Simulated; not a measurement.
**Molecular dynamics of KCSN**

input.yaml

```yaml
accuracy: low
crystal:
  lattice:
    - [6.849922, 0.0, 0.0]
    - [0.0, 6.703341, 0.0]
    - [0.0, 0.0, 7.766536]
  atoms:
    - { symbol: K, position: [0.801242, 0.75, 0.5] }
    - { symbol: K, position: [0.198758, 0.25, 0.0] }
    - { symbol: K, position: [0.198758, 0.25, 0.5] }
    - { symbol: K, position: [0.801242, 0.75, 0.0] }
    - { symbol: C, position: [0.231694, 0.712785, 0.75] }
    - { symbol: C, position: [0.231694, 0.787215, 0.25] }
    - { symbol: C, position: [0.768306, 0.287215, 0.25] }
    - { symbol: C, position: [0.768306, 0.212785, 0.75] }
    - { symbol: S, position: [0.395181, 0.889669, 0.75] }
    - { symbol: S, position: [0.395181, 0.610331, 0.25] }
    - { symbol: S, position: [0.604819, 0.389669, 0.75] }
    - { symbol: S, position: [0.604819, 0.110331, 0.25] }
    - { symbol: "N", position: [0.888287, 0.083762, 0.75] }
    - { symbol: "N", position: [0.888287, 0.416238, 0.25] }
    - { symbol: "N", position: [0.111713, 0.583762, 0.75] }
    - { symbol: "N", position: [0.111713, 0.916238, 0.25] }
basis:
  ecutwfc: 420.0
kpoints:
  mp_grid: { grid: [1, 1, 1] }
hamiltonian:
  xc: pbe
scf:
  occupations: { method: fermi_dirac, width: 0.05 }
  lower_state_search: "off"
md:
  timestep: 1
  n_steps: 400
  ensemble: nve
  temperature: 1400.0
  initial_velocities: maxwell_boltzmann
  seed: 590156
```

Run as:

```bash
$ dft run input.yaml --threads 1 --pin off --max-ram 3072MiB --backend cpu --events-out ev --progress --plain --runs-dir out
```

It starts from an unrelaxed structure (largest force component 0.51 eV/Å).

Output, in part (step lines):

```
md step     0: t =     0.00 fs  T =  1400.0 K  F+E_penalty+E_count = -12305.55822380 eV  E_kin = 2.714460 eV  conserved = -12302.84376382 eV  (9 SCF iters)
md step     1: t =     1.00 fs  T =  1396.1 K  F+E_penalty+E_count = -12305.55061281 eV  E_kin = 2.706844 eV  conserved = -12302.84376931 eV  (8 SCF iters)
md step     2: t =     2.00 fs  T =  1374.5 K  F+E_penalty+E_count = -12305.50828617 eV  E_kin = 2.665111 eV  conserved = -12302.84317492 eV  (8 SCF iters)
md step     3: t =     3.00 fs  T =  1340.1 K  F+E_penalty+E_count = -12305.44065735 eV  E_kin = 2.598409 eV  conserved = -12302.84224802 eV  (9 SCF iters)
md step     4: t =     4.00 fs  T =  1300.0 K  F+E_penalty+E_count = -12305.36210133 eV  E_kin = 2.520580 eV  conserved = -12302.84152123 eV  (8 SCF iters)
md step     5: t =     5.00 fs  T =  1259.7 K  F+E_penalty+E_count = -12305.28388183 eV  E_kin = 2.442474 eV  conserved = -12302.84140829 eV  (5 SCF iters)
md step     6: t =     6.00 fs  T =  1220.4 K  F+E_penalty+E_count = -12305.20801802 eV  E_kin = 2.366181 eV  conserved = -12302.84183675 eV  (4 SCF iters)
md step     7: t =     7.00 fs  T =  1179.0 K  F+E_penalty+E_count = -12305.12834504 eV  E_kin = 2.286033 eV  conserved = -12302.84231180 eV  (4 SCF iters)
[... lines left out ...]
md step   399: t =   399.00 fs  T =   493.9 K  F+E_penalty+E_count = -12303.79864990 eV  E_kin = 0.957650 eV  conserved = -12302.84100017 eV  (5 SCF iters)
md step   400: t =   400.00 fs  T =   495.6 K  F+E_penalty+E_count = -12303.80186082 eV  E_kin = 0.960822 eV  conserved = -12302.84103846 eV  (8 SCF iters)
```

The steps, from the saved trajectory:

```json
{"time (fs)": "0.0", "T (K)": "1400", "potential energy less start (eV)": "0.000", "conserved less start (meV/atom)": "0.00"}
{"time (fs)": "13.0", "T (K)": "903", "potential energy less start (eV)": "0.967", "conserved less start (meV/atom)": "0.23"}
{"time (fs)": "26.0", "T (K)": "969", "potential energy less start (eV)": "0.837", "conserved less start (meV/atom)": "0.09"}
{"time (fs)": "39.0", "T (K)": "853", "potential energy less start (eV)": "1.062", "conserved less start (meV/atom)": "0.06"}
{"time (fs)": "52.0", "T (K)": "267", "potential energy less start (eV)": "2.202", "conserved less start (meV/atom)": "0.26"}
{"time (fs)": "65.0", "T (K)": "564", "potential energy less start (eV)": "1.622", "conserved less start (meV/atom)": "0.02"}
{"time (fs)": "78.0", "T (K)": "523", "potential energy less start (eV)": "1.703", "conserved less start (meV/atom)": "0.16"}
{"time (fs)": "91.0", "T (K)": "482", "potential energy less start (eV)": "1.782", "conserved less start (meV/atom)": "0.15"}
{"time (fs)": "104.0", "T (K)": "888", "potential energy less start (eV)": "0.993", "conserved less start (meV/atom)": "0.06"}
{"time (fs)": "117.0", "T (K)": "723", "potential energy less start (eV)": "1.315", "conserved less start (meV/atom)": "0.16"}
{"time (fs)": "130.0", "T (K)": "769", "potential energy less start (eV)": "1.224", "conserved less start (meV/atom)": "0.10"}
{"time (fs)": "143.0", "T (K)": "863", "potential energy less start (eV)": "1.044", "conserved less start (meV/atom)": "0.14"}
{"time (fs)": "156.0", "T (K)": "507", "potential energy less start (eV)": "1.735", "conserved less start (meV/atom)": "0.16"}
{"time (fs)": "169.0", "T (K)": "693", "potential energy less start (eV)": "1.372", "conserved less start (meV/atom)": "0.12"}
{"time (fs)": "182.0", "T (K)": "778", "potential energy less start (eV)": "1.209", "conserved less start (meV/atom)": "0.15"}
{"time (fs)": "195.0", "T (K)": "744", "potential energy less start (eV)": "1.274", "conserved less start (meV/atom)": "0.13"}
{"time (fs)": "208.0", "T (K)": "921", "potential energy less start (eV)": "0.932", "conserved less start (meV/atom)": "0.16"}
{"time (fs)": "221.0", "T (K)": "731", "potential energy less start (eV)": "1.299", "conserved less start (meV/atom)": "0.14"}
{"time (fs)": "234.0", "T (K)": "684", "potential energy less start (eV)": "1.390", "conserved less start (meV/atom)": "0.11"}
{"time (fs)": "247.0", "T (K)": "648", "potential energy less start (eV)": "1.460", "conserved less start (meV/atom)": "0.17"}
{"time (fs)": "260.0", "T (K)": "435", "potential energy less start (eV)": "1.872", "conserved less start (meV/atom)": "0.09"}
{"time (fs)": "273.0", "T (K)": "562", "potential energy less start (eV)": "1.628", "conserved less start (meV/atom)": "0.20"}
{"time (fs)": "286.0", "T (K)": "688", "potential energy less start (eV)": "1.381", "conserved less start (meV/atom)": "0.06"}
{"time (fs)": "299.0", "T (K)": "650", "potential energy less start (eV)": "1.457", "conserved less start (meV/atom)": "0.20"}
{"time (fs)": "312.0", "T (K)": "971", "potential energy less start (eV)": "0.832", "conserved less start (meV/atom)": "0.07"}
{"time (fs)": "325.0", "T (K)": "840", "potential energy less start (eV)": "1.089", "conserved less start (meV/atom)": "0.13"}
{"time (fs)": "338.0", "T (K)": "789", "potential energy less start (eV)": "1.187", "conserved less start (meV/atom)": "0.16"}
{"time (fs)": "351.0", "T (K)": "841", "potential energy less start (eV)": "1.085", "conserved less start (meV/atom)": "0.01"}
{"time (fs)": "364.0", "T (K)": "495", "potential energy less start (eV)": "1.758", "conserved less start (meV/atom)": "0.22"}
{"time (fs)": "377.0", "T (K)": "678", "potential energy less start (eV)": "1.401", "conserved less start (meV/atom)": "0.09"}
{"time (fs)": "390.0", "T (K)": "637", "potential energy less start (eV)": "1.481", "conserved less start (meV/atom)": "0.12"}
```

The run went to its last step. The conserved energy stayed within 0.28 meV per atom of its start (net change 0.17 meV per atom), so the integration is sound. The temperature averaged 0.50 of the 1400 K drawn at the start: a run that starts near a minimum puts about half its kinetic energy into the potential. A run of 0.4 ps of so small a system gives no equilibrium averages. Limits of this set-up: coarse k mesh, low accuracy level.

Mean squared displacements from the first frame to the last, about the centre of mass: K 0.24 Å², C 0.20 Å², S 0.11 Å², N 0.25 Å².

Last frame:

```xyz
16
Lattice="6.8499 0.0000 0.0000 0.0000 6.7033 0.0000 0.0000 0.0000 7.7665" Properties=species:S:1:pos:R:3
K 5.450 4.653 4.044
K 2.068 1.381 0.315
K 1.275 1.692 3.711
K 5.240 5.065 -0.073
C 1.396 5.072 5.831
C 1.145 5.134 2.215
C 5.575 2.292 1.781
C 5.013 1.234 5.694
S 2.644 6.099 5.610
S 2.521 4.216 1.749
S 3.951 2.467 5.736
S 4.424 1.077 2.123
N 5.855 0.420 5.482
N 6.459 3.081 1.596
N 0.667 4.172 5.992
N 0.645 6.137 2.546
```

Time of the run: 11 min on 1 thread of Arm Neoverse V1, on a shared host, peak memory 0.41 GiB.
